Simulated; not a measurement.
# Al2O3: the cost of one run

Computed with an electronic-structure code (DFT PBEsol, scalar-relativistic, plane waves, PAW, unless a step's input says otherwise).

40 further runs of the same task are left out: 40 set aside as unsound or not needed.

## Step 1: The starting structure

Symmetry: R3m, No. 160, trigonal system. The conventional cell has a = 3.016 Å, b = 3.016 Å, c = 17.321 Å, α = 90.00°, β = 90.00°, γ = 120.00°. Al (site symmetry 3m) is surrounded by 6 O at 1.97 to 1.99 Å. Al (site symmetry 3m) has 5 O at 1.74 to 1.96 Å as nearest neighbours. Around O (site symmetry 3m) lie 3 Al at 1.74 Å. Around O (site symmetry 3m) lie 4 Al at 1.93 to 1.99 Å. O (site symmetry 3m) has 4 Al at 1.96 to 1.97 Å as nearest neighbours.

As a file:

```cif
data_structure
_symmetry_space_group_name_H-M 'R3m:H'
_symmetry_Int_Tables_number 160
_cell_length_a 3.0158
_cell_length_b 3.0158
_cell_length_c 17.3206
_cell_angle_alpha 90.000
_cell_angle_beta 90.000
_cell_angle_gamma 120.000
_cell_volume 136.42
loop_
_atom_site_label
_atom_site_type_symbol
_atom_site_symmetry_multiplicity
_atom_site_Wyckoff_symbol
_atom_site_fract_x
_atom_site_fract_y
_atom_site_fract_z
_atom_site_occupancy
Al1 Al 3 a 0.00000 0.00000 0.19293 1
Al2 Al 3 a 0.66667 0.33333 0.02661 1
O1 O 3 a 0.00000 0.00000 0.02821 1
O2 O 3 a 0.33333 0.66667 0.24878 1
O3 O 3 a 0.66667 0.33333 0.13980 1
```

It goes back to an entry of the Materials Project, which need not be the stable form.

This cell was relaxed beforehand with the same method: volume 9.09 Å³/atom, gap on the mesh 4.07 eV.

## Step 2: The scan

Atoms count from 1 in the order of the input.

The energy is mapped over a free internal coordinate and the cell.

The axes are (1) shift of Al1 along [0 0 1], its symmetry partners moved as symmetry demands (measured in the relaxed cell): 9 values from −0.209 Å; (2) c/a of the conventional cell at fixed volume: 9 values from 5.284 to 6.203.

Nothing else is relaxed (all other coordinates fixed). Energies count from the relaxed crystal. Points are written as (first, second).

## Step 3: Grid point (0.052 Å, 5.284)

Input file input.yaml:

```yaml
crystal:
  lattice:
    - [1.5503745204, 0.8951091467, 5.4613492854]
    - [-1.5503745204, 0.8951091467, 5.4613492854]
    - [0.0, -1.7902182934, 5.4613492854]
  atoms:
    - { symbol: Al, position: [0.8040524749, 0.8040524749, 0.8040524749] }
    - { symbol: Al, position: [0.3067220637, 0.3067220637, 0.3067220637] }
    - { symbol: O, position: [0.9717869623, 0.9717869623, 0.9717869623] }
    - { symbol: O, position: [0.4178883852, 0.4178883852, 0.4178883852] }
    - { symbol: O, position: [0.1935353343, 0.1935353343, 0.1935353343] }
basis:
  ecutwfc: 520.0
kpoints:
  mp_grid: { grid: [9, 9, 9] }
hamiltonian:
  xc: pbesol
  pseudopotentials: { kind: paw, paw: { folder: soft_1 } }
scf:
  occupations: { method: gaussian, width: 0.05 }
output:
  forces: true
  stress: true
  eigenvalues: true
```

Command:

```
> dft run input.yaml --threads 1 --pin off --max-ram 2048MiB --backend cpu --events-out ev --progress --plain --runs-dir out
```

Q: Estimate wall time and peak memory on 1 thread of Intel Xeon 6975P-C (Granite Rapids), shared host.

About 3.8 s, with a peak of 0.43 GiB.
